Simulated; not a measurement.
# GaP: field gradients as cell or settings change

Aim: follow the field gradients at the nuclei of GaP through further changes. The cell is a COD entry. Its positions were relaxed in an earlier run. Planned: z stretched by -3 %, ions relaxed; z stretched by -2 %, ions relaxed; z stretched by -1 %, ions relaxed; z stretched by +1 %, ions relaxed.

Computed with an electronic-structure code (DFT, PBE, plane-wave PAW, default files, scalar-relativistic, frozen cores, unless a step's input says otherwise).

### 1 The system as given

It takes space group F-43m (No. 216, cubic). The conventional cell has a = 5.451 Å, b = 5.451 Å, c = 5.451 Å, α = 90.00°, β = 90.00°, γ = 90.00°. Around Ga (site symmetry -43m) lie 4 P at 2.36 Å. P (site symmetry -43m) is surrounded by 4 Ga at 2.36 Å.

As a file:

```
CELL_PARAMETERS angstrom
0.00000 2.72525 2.72525
2.72525 0.00000 2.72525
2.72525 2.72525 0.00000
ATOMIC_POSITIONS crystal
Ga 0.00000 0.00000 0.00000
P 0.25000 0.25000 0.25000
```

The earlier run gave: gap on the mesh 1.59 eV, largest force 0.000 eV/Å, pressure 2.5 GPa.

Like atoms gathered into sites:

| site | atoms | first shell | V_zz (10²¹ V/m²) | η | C_Q (MHz) |
| --- | --- | --- | --- | --- | --- |
| Ga | 1 | 4 P at 2.36 Å | 0.00 | – | 0 (⁷¹Ga) |
| P | 2 | 4 Ga at 2.36 Å | 0.00 | – | – |

C_Q = eQV_zz/h, which is 24.18 MHz for Q = 1 b and V_zz = 10²¹ V/m²; η = (V_xx − V_yy)/V_zz. Q values from Pyykkö, Mol. Phys. 116, 1328 (2018). A dash under C_Q marks elements without a common quadrupolar isotope.

### 2 Z stretched by -3 %, ions relaxed

Contents of input.yaml:

```yaml
crystal:
  lattice:
    - [0.0, 2.72525, 2.6434925]
    - [2.72525, 0.0, 2.6434925]
    - [2.72525, 2.72525, 0.0]
  atoms:
    - { symbol: Ga, position: [0.0, 0.0, 0.0] }
    - { symbol: P, position: [0.25, 0.25, 0.25] }
kpoints:
  mp_grid: { grid: [14, 14, 14] }
scf:
  occupations: { method: fermi_dirac, width: 0.02 }
hamiltonian:
  xc: pbe
  pseudopotentials: { kind: paw, frozen_core: stored }
output:
  forces: true
  stress: true
  populations: true
  efg: { quadrupole_moments_barn: { Ga: 0.107 } }
  write_density: true
  write_potential: true
  elf: true
  volumetric_format: npy
relax:
  f_tol: 0.02
  max_steps: 60
```

Launch:

```sh
> dft run input.yaml --threads 1 --pin off --max-ram 3072MiB --backend cpu --events-out ev --progress --plain --runs-dir out
```

The program printed:

```text
Warning: output.stress: scf.convergence.dr2_threshold = 1e-7 eV (the SCF's general default) is looser than the 2e-10 eV advised for a printed stress (1e-10 eV for each atom of the cell: 2). What an SCF threshold leaves in a stress goes as its square root, and in the free energy as the threshold itself, and one threshold admits the most on a small cell: of the crystals measured, under no hybrid functional and no lock of the moments, on runs that ended without the residual-converged pass, on stresses that held no estimate of that error, the worst erred by over 100 MPa in a component at 1e-7 eV an atom and by under 5 at 1e-10. Every solve of this run answers to scf.convergence.dr2_threshold, and the tensor of one is reported: a single SCF on the reported geometry and on this run's grids (its basis.xc_grid and basis.ecutrho_ratio typed), with scf.convergence.dr2_threshold at 2e-10 eV or tighter, prints it and tightens no other solve. Else set scf.convergence.dr2_threshold to 2e-10 eV or tighter. The threshold is an SCF's pass mark: one that does not reach it within its budget of iterations ends unconverged, or closes short of it on a stop that the run arms, and scf.convergence.dr2_threshold's page says what that costs each kind of run
Warning: RAYON_NUM_THREADS=1 ignored (pool sized by the plan → 1); use --threads N
Engine: dft, x86_64-unknown-linux-gnu
Pseudopotentials: kind: paw
Pseudopotential: Ga, paw, valence charge 13, recommended cutoff 420 eV (normal), Ga.paw
Pseudopotential: P, paw, valence charge 5, recommended cutoff 420 eV (normal), P.paw
Functional definition: PBE
  parameter kappa = 0.804
  parameter beta = 0.06672455060314922
  exchange = pbe_x(kappa = kappa, mu = beta*pi^2/3)
  correlation = pbe_c(beta = beta)
Crystal: 2 atoms, lattice volume = 39.266 Å³
Basis set: ecut = 420 eV, 741 PW (Γ), exchange–correlation on 54×54×54 points (8 copies of the dense FFT grid, shifted against one another)
Bands: 13, of which v1, the nominal top of the filled ones, is band 9 counted from 1 (8 counted from 0)
Symmetry: 8 space group operations
Space group: I-4m2 (ITA 119), of the structure as read, at distance tolerance 3.4e-5 Å
k-points: 244 of 2744 (time reversal used)
Non-local potential: Ga, projectors of the file, l = 0: 2, l = 1: 2, l = 2: 3, l = 3: 1
Non-local potential: P, projectors of the file, l = 0: 2, l = 1: 2, l = 2: 2
PAW form: soft (Blöchl's): semilocal exchange-correlation on the pseudo side does not see the compensation charge
PAW one-centre angular grid: Ga, 590 points (default); XC on 64 Gauss nodes
PAW one-centre angular grid: P, 110 points (default); XC on 64 Gauss nodes
Initial density: superposition of atomic densities (neutral atoms: chi_scale 0, normalization atom), corrected by the library's trained network
Initial wavefunctions: pseudopotential atomic-orbital guess
Functional: x = pbe(κ = 0.804, μ = 0.2195149727645171), c = pbe(β = 0.06672455060314922)
SCF iter   1: F=—  HF=-4539.516573 eV  |F-HF|=—  |Δ(HF+E_count)|=         —  Δρ=1.58e-3  dr2=1.31e-3  ethr=1.77e-3  ⟨swp⟩=6.5  Hψ=21820  notcnv=0
preconditioner: auto → none  [insulator: Δε(μ)=1.236 eV  Ē_g=15.643 eV  σ=0.020 eV  W_gap=1.00  n_scr=14 (ndim 8)  ℏωp=25.1 eV  f_vac=0.010  D(μ)=0.00/eV (n_scr^D=0)  ε∞_Penn≈3.6]
SCF iter   2: F=—  HF=-4539.515586 eV  |F-HF|=—  |Δ(HF+E_count)|=   9.87e-4  Δρ=1.42e-3  dr2=4.94e-4  ethr=7.27e-6  ⟨swp⟩=2.5  Hψ=8456  notcnv=0
SCF iter   3: F=—  HF=-4539.515364 eV  |F-HF|=—  |Δ(HF+E_count)|=   2.22e-4  Δρ=5.03e-4  dr2=6.22e-5  ethr=2.75e-6  ⟨swp⟩=2.0  Hψ=6233  notcnv=0
SCF iter   4: F=—  HF=-4539.515403 eV  |F-HF|=—  |Δ(HF+E_count)|=   3.92e-5  Δρ=1.32e-4  dr2=4.41e-6  ethr=3.46e-7  ⟨swp⟩=2.0  Hψ=5392  notcnv=0
SCF iter   5: F=—  HF=-4539.515402 eV  |F-HF|=—  |Δ(HF+E_count)|=   6.82e-7  Δρ=2.85e-5  dr2=3.73e-7  ethr=2.45e-8  ⟨swp⟩=2.0  Hψ=5355  notcnv=0
SCF iter   6: F=-4539.515403 eV  HF=-4539.515403 eV  |F-HF|=1.24e-8  |Δ(HF+E_count)|=   4.35e-7  Δρ=1.47e-5  dr2=4.67e-8  ethr=5.56e-10  ⟨swp⟩=8.8  Hψ=18526  notcnv=0
SCF 1 converged in 6 iterations: F = -4539.515403 eV  dr2 = 4.67e-8
relax step   1: F+E_penalty+E_count = -4539.51540252 eV  Δ(F+E_penalty+E_count) = +0.000e0 eV  max|allowed force component| = 1.596e-16 eV/Å  Δτ_max = 0.0000 Å  (6 SCF iters, accepted)
NSCF: frozen V_eff on 244 k-points
the band table was solved once a step of the walk had ended and its energy, with any forces and stress, was formed, with the checks that follow a solve (23122 applications of the Hamiltonian). They found nothing against the state; the energy, forces and stress were not computed again (output.eigenvalues in the input reference)
SCF converged after 6 iterations
Free energy (F): -4539.515403 eV
Harris-Foulkes:  -4539.515403 eV  (|F-HF|=1.24e-8)
Internal energy: -4539.515403 eV  (E = F + TS)
E sigma→0 (E₀):  -4539.515403 eV
Fermi energy:    8.204478 eV
--- Per-component energies (eV) ---
  E_band       = -52.534593
  E_kinetic    = 187.274199
  E_local      = -2179.650267  (includes V_loc(G=0)·N_el)
  E_nonlocal   = 458.821018
  E_hartree    = 1009.605185
  E_xc         = -131.282929
  E_vxc        = -119.692044  (∫ρ·V_xc dr)
  E_paw        = -2558.114412  (= ΣΔE_a)
  E_vpaw       = -418.486601  (= ΣTr[D̂ρ^β])
  E_aug_tail   = -0.000110  (compensation charges beyond the density's cutoff)
  E_ewald      = -1326.168088
  E_smearing   = -0.000000  (= −TS)
  E_closure    = -0.000000  (closes the sum)
  Σ components = -4539.515403   (vs F -4539.515403, Δ=0.00e0)
--- Forces (eV/Å), atoms counted from 1 ---
  atom   1  Ga     0.00000000     0.00000000    -0.00000000
  atom   2  P     -0.00000000     0.00000000    -0.00000000
  max |Σ_I F_I| component: 1.25e-16 eV/Å
--- Stress (GPa, compression-positive) ---
        4.644160       0.000000       0.000000
        0.000000       4.644160       0.000000
        0.000000       0.000000       6.744649
  P = ⅓ Tr σ = 5.3443 GPa (53.443 kbar)
--- PAW observables at the nuclei: V_zz in 10²¹ V/m², potentials from the cell's mean, atoms counted from 1 ---
  atom   1  Ga V_zz =    +0.568281   η = 0.0000   by run symmetry: allowed   C_q = +1.4703 MHz
            electrostatic potential = -4130.660846 V   contact ρ = none
  atom   2  P  V_zz =    -0.364129   η = 0.0000   by run symmetry: allowed
            electrostatic potential = -1495.052043 V   contact ρ = none
--- Band table (eV; the first three rows and the last of 244) ---
  k-point 0: bands = ["-7.1116", "-7.1116", "-7.1025", "-7.0017", "-6.9976", "-5.2475", "7.4203", "7.4203", "7.5870", "9.5515", "11.3163", "11.3800", "11.3800"]
  k-point 1: bands = ["-7.1156", "-7.1098", "-7.1024", "-7.0018", "-6.9975", "-5.1779", "6.7707", "7.3289", "7.4565", "9.9350", "11.4284", "11.5102", "11.5538"]
  k-point 2: bands = ["-7.1297", "-7.1049", "-7.0987", "-7.0021", "-6.9971", "-4.9729", "5.5086", "7.1011", "7.2482", "10.0727", "11.7812", "11.8166", "12.2784"]
  k-point 243: bands = ["-7.2404", "-7.0463", "-7.0369", "-7.0369", "-6.9706", "-2.0437", "0.7171", "4.5440", "4.5440", "8.9256", "9.0735", "18.2579", "18.2579"]
--- Relaxed structure (1 steps of the walk, 1 accepted, 0 SCFs on fresh bases) ---
  F+E_penalty+E_count = -4539.51540252 eV   max|allowed force component| = 1.596e-16 eV/Å
  atoms:
    - { symbol: Ga, position: [0.0, 0.0, 0.0] }
    - { symbol: P, position: [0.25, 0.25, 0.25] }
--- Löwdin populations: 2 sites ---
  site symbol       q [e]
     0     Ga     12.9557
     1      P      4.9920
  spilling = 0.002904 (of n_electrons = 18.000000)
```

Run time: 57 s. Hardware: 1 thread of Intel Xeon at 2.50GHz (Skylake/Cascade Lake), shared host; peak memory 0.49 GiB.

No atom moved: the forces were under the tolerance from the start.

The run ends with gap on the mesh 1.25 eV, largest force 0.000 eV/Å, pressure 5.3 GPa.

Like atoms gathered into sites:

| site | atoms | first shell | V_zz (10²¹ V/m²) | η | C_Q (MHz) |
| --- | --- | --- | --- | --- | --- |
| Ga | 1 | 4 P at 2.34 Å | 0.57 | 0.00 | 1.47 (⁷¹Ga) |
| P | 2 | 4 Ga at 2.34 Å | -0.36 | 0.00 | – |

Direction of the V_zz axis (Cartesian unit vector):

```
site  atom     x     y     z
  Ga     1  0.00  0.00  1.00
   P     2  0.00  0.00  1.00
```

The maps below are laid out on this run's own conventional cell (a, b, c = 3.854, 3.854, 5.287 Å).

Density in a lattice plane of the grid's cell (edges 3.85 and 5.29 Å, at 0.000 of the third edge), which holds Ga and P.

Ten even steps from '0' (0.02 e/Å³) to '9' (52.34 e/Å³):
```
430000000000000003
000000000000000000
000000000000000000
000000000000000000
000000000000000000
000000000000000000
000000000000000000
000000000000000000
000000000000000000
000000000000000000
000000000000000000
000000000000000000
000000000000000000
000000000000000000
000000000000000000
000000000000000000
000000000000000000
000000000000000000
430000000000000003
961000000000000016
```
Columns run along the first of these edges and rows up along the second, over one cell in 18 and 20 even steps from the bottom left corner. Atoms in the plane (fractional): Ga at (0.00, 0.00), P at (0.50, 0.75).

ELF in the same plane.

Values, 12 rows by 8 columns:
```
0.06 0.18 0.55 0.86 0.78 0.86 0.55 0.18
0.25 0.38 0.86 0.80 0.24 0.80 0.86 0.38
0.24 0.52 0.83 0.35 0.02 0.35 0.83 0.52
0.10 0.32 0.67 0.53 0.23 0.53 0.67 0.32
0.02 0.12 0.47 0.72 0.78 0.72 0.47 0.12
0.01 0.03 0.16 0.46 0.60 0.46 0.16 0.03
0.02 0.02 0.03 0.11 0.17 0.11 0.03 0.02
0.10 0.07 0.03 0.02 0.03 0.02 0.03 0.07
0.24 0.20 0.09 0.03 0.01 0.03 0.09 0.20
0.25 0.24 0.20 0.07 0.03 0.07 0.20 0.24
0.06 0.18 0.23 0.22 0.17 0.22 0.23 0.18
0.46 0.08 0.29 0.58 0.60 0.58 0.29 0.08
```
Columns run along the first of these edges and rows up along the second, over one cell in 8 and 12 even steps from the bottom left corner. Atoms in the plane (fractional): Ga at (0.00, 0.00), P at (0.50, 0.75).

Both are smooth fields of the valence electrons: close to the nuclei they are not physical.

Maxima of ELF outside the ion cores: 0.91 on the P–Ga line, 0.8 Å from P.

[end of part 1 of 2]
